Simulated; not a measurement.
# VGe3: a trial structure relaxed, part 3 of 4

Aim: relax VGe3 from this start, Cu3Au (L1_2) type (Pm-3m, No. 221), and see where it ends.

DFT PBE, scalar-relativistic, plane waves, PAW. The steps go on from the part before.

## 5. Variant: scf.algorithm density_mixing, eigensolver.kind davidson

Contents of input.yaml:

```yaml
crystal:
  lattice:
    - [4.0640941127, 0.0, 0.0]
    - [0.0, 4.0640941127, 0.0]
    - [0.0, 0.0, 4.0640941127]
  atoms:
    - { symbol: V, position: [0.0, 0.0, 0.0], spin: 2.36 }
    - { symbol: Ge, position: [0.0, 0.5, 0.5] }
    - { symbol: Ge, position: [0.5, 0.0, 0.5] }
    - { symbol: Ge, position: [0.5, 0.5, 0.0] }
basis:
  ecutwfc: 420
kpoints:
  mp_grid: { grid: [12, 12, 12] }
hamiltonian:
  xc: pbe
scf:
  occupations: { method: gaussian, width: 0.1 }
  algorithm: density_mixing
  eigensolver: { kind: davidson }
output:
  forces: true
  eigenvalues: true
  stress: true
magnetization:
  spin_polarized: true
relax:
  adjacent_minimum: "off"
  f_tol: 0.01
  max_steps: 80
  cell: { stress_tol: 0.05 }
```

Started as:

```sh
$ dft run input.yaml --threads 1 --pin off --max-ram 2560MiB --backend cpu --events-out ev --progress --plain --runs-dir out
```

What it wrote:

```text
Warning: RAYON_NUM_THREADS=1 ignored (pool sized by the plan → 1); use --threads N
Engine: dft, x86_64-unknown-linux-gnu
Pseudopotentials: kind: paw
Pseudopotential: V, paw, valence charge 13, recommended cutoff 420 eV (normal), V.paw
Pseudopotential: Ge, paw, valence charge 14, recommended cutoff 420 eV (normal), Ge.paw
Functional definition: PBE
  parameter kappa = 0.804
  parameter beta = 0.06672455060314922
  exchange = pbe_x(kappa = kappa, mu = beta*pi^2/3)
  correlation = pbe_c(beta = beta)
Crystal: 4 atoms, lattice volume = 67.126 Å³
Basis set: ecut = 420 eV, 1357 PW (Γ), exchange–correlation on 60×60×60 points (8 copies of the dense FFT grid, shifted against one another)
Bands: 35, of which v1, the nominal top of the filled ones, is band 28 counted from 1 (27 counted from 0)
Symmetry: 48 space group operations
Space group: Pm-3m (ITA 221), of the structure as read, at distance tolerance 4.1e-5 Å
Magnetic group: BNS 221.92 (UNI 1594), of the structure as read, at distance tolerance 4.1e-5 Å
k-points: 84 of 1728
Non-local potential: V, projectors of the file, l = 0: 3, l = 1: 2, l = 2: 3, l = 3: 1
Non-local potential: Ge, projectors of the file, l = 0: 2, l = 1: 2, l = 2: 3, l = 3: 1
PAW form: soft (Blöchl's): semilocal exchange-correlation on the pseudo side does not see the compensation charge
PAW one-centre angular grid: V, 590 points (default); XC on 64 Gauss nodes
PAW one-centre angular grid: Ge, 590 points (default); XC on 64 Gauss nodes
Initial density: superposition of atomic densities (chi_scale 0.1, normalization cell)
Starting moments: Σ|m| = 2.36 μB on 1 of 4 sites
Initial wavefunctions: pseudopotential atomic-orbital guess
Functional: x = pbe(κ = 0.804, μ = 0.2195149727645171), c = pbe(β = 0.06672455060314922)
iter 1 solved again at ethr=5.01e-4 eV; its pass at ethr=1.00e-1 eV (dr2=2.76e-1 eV) is discarded
SCF iter   1: F=—  HF=-15795.822964 eV  |F-HF|=—  |Δ(HF+E_count)|=         —  Δρ=1.61e-2 (↑1.61e-2 ↓1.05e-2)  dr2=2.85e-1  dr2_m=4.29e-2  M=2.259 μB ∫|m|=2.350 μB  β_m=0.30  ethr=5.01e-4  ⟨swp⟩=4.7  Hψ=31137  notcnv=0
Mixer restart at iter 1: flushing history
preconditioner: auto → Kerker (q_TF=auto, 2.639 Å⁻¹)  [metal: Δε(μ)=0.003 eV  Ē_g=19.752 eV  σ=0.100 eV  W_gap=0.02  n_scr=18 (ndim 8)  ℏωp=31.1 eV  f_vac=0.000  D(μ)=3.09/eV (n_scr^D=26)]
spin=Collinear: Kerker preconditioning applied to the charge; magnetization (m = ρ↑ − ρ↓) channel mixes plain (no charge-response kernel on spin).
SCF iter   2: F=—  HF=-15795.901493 eV  |F-HF|=—  |Δ(HF+E_count)|=         —  Δρ=1.13e-2 (↑1.13e-2 ↓9.52e-3)  dr2=2.25e-1  dr2_m=2.28e-2  M=2.254 μB ∫|m|=2.352 μB  β_m=0.30  ethr=5.01e-4  ⟨swp⟩=2.2  Hψ=11546  notcnv=0
Mixer restart at iter 2: flushing history
SCF iter   3: F=—  HF=-15796.005758 eV  |F-HF|=—  |Δ(HF+E_count)|=   1.04e-1  Δρ=1.00e-2 (↑1.00e-2 ↓7.18e-3)  dr2=2.41e-1  dr2_m=9.60e-3  M=2.344 μB ∫|m|=2.457 μB  β_m=0.65  ethr=4.08e-4  ⟨swp⟩=2.1  Hψ=11600  notcnv=0  defer=2
SCF iter   4: F=—  HF=-15796.201474 eV  |F-HF|=—  |Δ(HF+E_count)|=   1.96e-1  Δρ=8.99e-3 (↑8.99e-3 ↓3.94e-3)  dr2=1.98e-1  dr2_m=8.57e-3  M=2.430 μB ∫|m|=2.570 μB  β_m=0.82  ethr=4.08e-4  ⟨swp⟩=4.0  Hψ=13560  notcnv=0  defer=10
iter 5 solved again at ethr=1.06e-5 eV; its pass at ethr=3.61e-4 eV (dr2=5.83e-3 eV) is discarded
SCF iter   5: F=—  HF=-15796.208846 eV  |F-HF|=—  |Δ(HF+E_count)|=   7.37e-3  Δρ=2.92e-3 (↑2.92e-3 ↓1.16e-3)  dr2=5.83e-3  dr2_m=1.19e-3  M=2.423 μB ∫|m|=2.579 μB  β_m=0.91  ethr=1.06e-5  ⟨swp⟩=2.5  Hψ=25916  notcnv=0  defer=1
SCF iter   6: F=—  HF=-15796.225386 eV  |F-HF|=—  |Δ(HF+E_count)|=   1.65e-2  Δρ=3.33e-3 (↑3.33e-3 ↓8.83e-4)  dr2=8.15e-3  dr2_m=1.81e-3  M=2.388 μB ∫|m|=2.539 μB  β_m=0.81  ethr=1.06e-5  ⟨swp⟩=3.7  Hψ=16153  notcnv=0
SCF iter   7: F=—  HF=-15796.224805 eV  |F-HF|=—  |Δ(HF+E_count)|=   5.81e-4  Δρ=2.31e-3 (↑2.31e-3 ↓3.34e-4)  dr2=4.65e-3  dr2_m=8.78e-4  M=2.389 μB ∫|m|=2.538 μB  β_m=0.91  ethr=1.06e-5  ⟨swp⟩=3.0  Hψ=13393  notcnv=0
SCF iter   8: F=—  HF=-15796.225515 eV  |F-HF|=—  |Δ(HF+E_count)|=   7.10e-4  Δρ=1.43e-4 (↑1.12e-4 ↓1.43e-4)  dr2=2.62e-5  dr2_m=3.05e-6  M=2.397 μB ∫|m|=2.546 μB  β_m=0.95  ethr=8.45e-6  ⟨swp⟩=3.7  Hψ=12230  notcnv=0
SCF iter   9: F=—  HF=-15796.225515 eV  |F-HF|=—  |Δ(HF+E_count)|=   2.51e-7  Δρ=1.21e-4 (↑1.21e-4 ↓3.84e-5)  dr2=1.12e-5  dr2_m=3.06e-6  M=2.394 μB ∫|m|=2.543 μB  β_m=0.98  ethr=4.76e-8  ⟨swp⟩=4.0  Hψ=14191  notcnv=0
SCF iter  10: F=—  HF=-15796.225514 eV  |F-HF|=—  |Δ(HF+E_count)|=   9.12e-7  Δρ=1.20e-5 (↑1.20e-5 ↓9.19e-6)  dr2=3.39e-7  dr2_m=2.42e-8  M=2.395 μB ∫|m|=2.543 μB  β_m=0.95  ethr=2.03e-8  ⟨swp⟩=3.7  Hψ=12132  notcnv=0
SCF iter  11: F=—  HF=-15796.225514 eV  |F-HF|=—  |Δ(HF+E_count)|=   2.11e-8  Δρ=6.08e-6 (↑6.08e-6 ↓3.70e-6)  dr2=4.82e-8  dr2_m=8.11e-9  M=2.395 μB ∫|m|=2.543 μB  β_m=0.98  ethr=6.17e-10  ⟨swp⟩=3.6  Hψ=12836  notcnv=0
SCF iter  12: F=-15796.225514 eV  HF=-15796.225514 eV  |F-HF|=5.44e-10  |Δ(HF+E_count)|=   1.02e-8  Δρ=6.44e-7 (↑5.91e-7 ↓6.44e-7)  dr2=1.36e-9  dr2_m=9.47e-12  M=2.395 μB ∫|m|=2.543 μB  ethr=8.77e-11  ⟨swp⟩=3.0  Hψ=11907  notcnv=0
the search or the solves at the SCF's close seem to have found levels that the self-consistency loop had missed (the run counts 4). By its estimate they hold under 1e-12 electrons; where the run keeps them, the occupations were computed again with them
SCF 1 converged in 12 iterations: F = -15796.225514 eV  dr2 = 1.36e-9
  Residual-converged pass: ⟨swp⟩=2.4  Hψ=10537  notcnv=0  max |occ|·‖R‖ = 6.7e-6 eV (tolerance 6.7e-6 eV)  dr2=1.27e-9  dr2_m=1.14e-11  dr2_onsite=2.12e-10  max |Δocc| = 1.7e-9
relax step   1: F+E_penalty+E_count = -15796.22551393 eV  Δ(F+E_penalty+E_count) = +0.000e0 eV  max|allowed force component| = 2.676e-29 eV/Å  Δτ_max = 0.0000 Å  P = +1.200 GPa  Ω = 67.126 Å³  (12 SCF iters, dr2 threshold 1.00e-7 eV, accepted)
[... 19 lines left out ...]
relax step   2: F+E_penalty+E_count = -15796.22811422 eV  Δ(F+E_penalty+E_count) = -2.600e-3 eV  max|allowed force component| = 8.513e-30 eV/Å  Δτ_max = 0.0000 Å  P = -0.492 GPa  Ω = 68.554 Å³  energy of the carried Pulay correction = -3.918e-4 eV  (9 SCF iters, dr2 threshold 4.00e-7 eV, accepted)
[... 16 lines left out ...]
relax step   3: F+E_penalty+E_count = -15796.22889998 eV  Δ(F+E_penalty+E_count) = -7.858e-4 eV  max|allowed force component| = 5.440e-30 eV/Å  Δτ_max = 0.0000 Å  P = -0.014 GPa  Ω = 68.132 Å³  energy of the carried Pulay correction = -2.769e-4 eV  (9 SCF iters, dr2 threshold 4.00e-7 eV, accepted)
[... 17 lines left out ...]
relax step   4: F+E_penalty+E_count = -15796.22917462 eV  Δ(F+E_penalty+E_count) = -2.746e-4 eV  max|allowed force component| = 2.473e-29 eV/Å  Δτ_max = 0.0000 Å  P = -0.014 GPa  Ω = 68.132 Å³  stress off target by 1.35e-2 GPa  SCF on the basis re-selected at this cell (its energy is not comparable with the rows above)  (10 SCF iters)
basis re-selected at this cell: Δ(F+E_penalty+E_count) = -2.746e-4 eV, ΔP = +0.001 GPa vs the last step (what re-selecting the basis moved, of the pressure what is left beyond the Pulay correction that the steps carried, after the strain that the cell walked since its last selection, with what the two solves' SCF thresholds leave and, on support functions, any second-order correction that the steps lacked; it is no measure of the basis error at this ecutwfc). This SCF's stress stands 1.35e-2 GPa from its target on what of the cell is left free (relax.cell.stress_tol is 5.00e-2 GPa) and its largest allowed force component is 2.47e-29 eV/Å (relax.f_tol is 1.00e-2 eV/Å): within both
SCF converged after 10 iterations
Magnetization: 2.4310 μB (28.7155 up, 26.2845 down)
Absolute magnetization: 2.5828 μB (∫|ρ↑−ρ↓|, with the PAW one-centre terms)
Spin contamination: 0.1061 ħ² per cell (⟨S²⟩ above its minimum at these occupations)
Per-site moments (μB) at R_I (Å): [(2.193637935171799, 1.1913138937260968), (-0.006612809748365007, 1.1913138937260968), (-0.00661280974836448, 1.1913138937260968), (-0.006612809748365616, 1.1913138937260968)]
Free energy (F): -15796.229175 eV
Harris-Foulkes:  -15796.229175 eV  (|F-HF|=0.00e0)
Internal energy: -15796.215795 eV  (E = F + TS)
E sigma→0 (E₀):  -15796.222485 eV
Entropy (-TS):   -0.013380 eV (-3.345 meV/atom)
Fermi energy:    13.011510 eV
--- Per-component energies (eV) ---
  E_band       = -462.780454
  E_kinetic    = 668.384838
  E_local      = -7212.599568  (includes V_loc(G=0)·N_el)
  E_nonlocal   = 1208.957614
  E_hartree    = 3180.046407
  E_xc         = -356.992893
  E_vxc        = -358.748412  (∫ρ·V_xc dr)
  E_paw        = -7168.850958  (= ΣΔE_a)
  E_vpaw       = -1128.868680  (= ΣTr[D̂ρ^β])
  E_aug_tail   = 0.000942  (compensation charges beyond the density's cutoff)
  E_ewald      = -6115.162176
  E_smearing   = -0.013380  (= −TS)
  E_closure    = -0.000000  (closes the sum)
  Σ components = -15796.229175   (vs F -15796.229175, Δ=0.00e0)
--- Forces (eV/Å), atoms counted from 1 ---
  atom   1  V     -0.00000000     0.00000000     0.00000000
  atom   2  Ge     0.00000000     0.00000000     0.00000000
  atom   3  Ge    -0.00000000    -0.00000000     0.00000000
  atom   4  Ge     0.00000000    -0.00000000    -0.00000000
  max |Σ_I F_I| component: 2.31e-29 eV/Å
--- Stress (GPa, compression-positive) ---
       -0.013517       0.000000      -0.000000
        0.000000      -0.013517       0.000000
       -0.000000       0.000000      -0.013517
  P = ⅓ Tr σ = -0.0135 GPa (-0.135 kbar)
--- Band table (eV; the first three rows and the last of 168) ---
  k-point 0 ↑: bands = ["-51.9586", "-25.8438", "-25.8438", "-25.8438", "-11.8994", "-11.8891", "-11.8891", "-11.8891", "-11.7829", "-11.7829", "-11.7639", "-11.7639", "-11.7400", "-11.7400", "-11.7400", "-11.6945", "-11.6945", "-11.6945", "-11.6630", "-0.2261", "7.0960", "7.0960", "9.0753", "9.0753", "9.0753", "12.3807", "12.3807", "12.3807", "13.0359", "13.0359", "13.8180", "15.8206", "15.8206", "15.8206", "18.5188"]
[... 3 lines left out ...]
--- Relaxed structure (3 steps of the walk, 3 accepted, 1 SCFs on fresh bases) ---
  F+E_penalty+E_count = -15796.22917462 eV   max|allowed force component| = 2.473e-29 eV/Å   (the final SCF, on the basis selected at the relaxed cell)
  cell:  # Å, volume = 68.1321 Å³
    - [4.084296401335626, 0.0, 0.0]
    - [0.0, 4.084296401335626, 6.419766481290786e-35]
    - [-1.2839532962581572e-34, 6.419766481290786e-35, 4.084296401335626]
  atoms:
    - { symbol: V, position: [-2.3139116727972533e-37, 5.7076487927727055e-37, 1.5426077818455679e-37] }
    - { symbol: Ge, position: [6.324691905216473e-37, 0.5, 0.5] }
    - { symbol: Ge, position: [0.5, -8.484342799837484e-37, 0.5] }
    - { symbol: Ge, position: [0.5, 0.5, 3.085215563547434e-38] }
```

Run time: 2 min. Hardware: 1 thread of Intel Xeon 6975P-C (Granite Rapids), shared host; peak memory 0.56 GiB.

```
    run     ending  energy change  pressure (GPa)  gap (eV)  abs. moment (μB)  force (eV/Å)  cycles     time
 step 4  converged              0             0.0      0.00              2.58          0.00       -  1.9 min
variant  converged   0.0 meV/atom             0.0      0.00              2.58          0.00       -    2 min
```

Same state: the changed solver leaves the energy within 0.5 meV/atom.

## 6. Stability test: the unmoved cell on a coarse mesh (candidate A)

Contents of input.yaml:

```yaml
crystal:
  lattice:
    - [0.0, 4.084297842, 0.0]
    - [0.0, 0.0, 4.084297842]
    - [8.168595684, 0.0, 0.0]
  atoms:
    - { symbol: V, position: [0.0, 0.0, 0.5], spin: 2.41 }
    - { symbol: V, position: [0.0, 0.0, 0.0], spin: 2.41 }
    - { symbol: Ge, position: [0.5, 0.5, 0.0] }
    - { symbol: Ge, position: [0.5, 0.5, 0.5] }
    - { symbol: Ge, position: [1.0, 0.5, 0.25] }
    - { symbol: Ge, position: [1.0, 0.5, 0.75] }
    - { symbol: Ge, position: [0.5, 0.0, 0.25] }
    - { symbol: Ge, position: [0.5, 0.0, 0.75] }
basis:
  ecutwfc: 420
kpoints:
  mp_grid: { grid: [6, 6, 4] }
hamiltonian:
  xc: pbe
scf:
  occupations: { method: gaussian, width: 0.1 }
output:
  forces: true
  stress: true
  eigenvalues: true
  populations: true
magnetization:
  spin_polarized: true
```

Started as:

```sh
$ dft run input.yaml --threads 1 --pin off --max-ram 2560MiB --backend cpu --events-out ev --progress --plain --runs-dir out
```

What it wrote, cut to the lines that bear on the results:

```text
[...]
SCF converged after 13 iterations
Magnetization: 4.5145 μB (57.2572 up, 52.7428 down)
Absolute magnetization: 5.0536 μB (∫|ρ↑−ρ↓|, with the PAW one-centre terms)
Spin contamination: 0.2306 ħ² per cell (⟨S²⟩ above its minimum at these occupations)
[...]
Free energy (F): -31592.459425 eV
[...]
E sigma→0 (E₀):  -31592.447257 eV
Entropy (-TS):   -0.024335 eV (-3.042 meV/atom)
Fermi energy:    12.968159 eV
[...]
  P = ⅓ Tr σ = -0.1209 GPa (-1.209 kbar)
--- Band table (eV; the first three rows and the last of 60) ---
[...]
--- Löwdin populations: 8 sites ---
  site symbol       q [e]    m [muB]
     0      V     12.3327     2.4113
     1      V     12.3327     2.4113
     2     Ge     14.1692    -0.0597
     3     Ge     14.1692    -0.0597
     4     Ge     14.1619    -0.0599
     5     Ge     14.1619    -0.0599
     6     Ge     14.1619    -0.0599
     7     Ge     14.1619    -0.0599
  spilling = 0.003168 (of n_electrons = 110.000000)
```

Run time: 33 s. Hardware: 1 thread of Intel Xeon 6975P-C (Granite Rapids), shared host; peak memory 0.73 GiB.

By site:

```
atom  moment in the atom's sphere (μB)  Löwdin electrons
  V1                              2.13             12.33
  V2                              2.13             12.33
 Ge3                             -0.03             14.17
 Ge4                             -0.03             14.17
 Ge5                             -0.03             14.16
 Ge6                             -0.03             14.16
 Ge7                             -0.03             14.16
 Ge8                             -0.03             14.16
```

The Löwdin counts miss 0.35 of the 110 electrons, which the atomic orbitals do not span, so they are no charges.

The cell is 2 times the relaxed one, so that distortions of longer period can show.

(Part 3 of 4 ends here.)
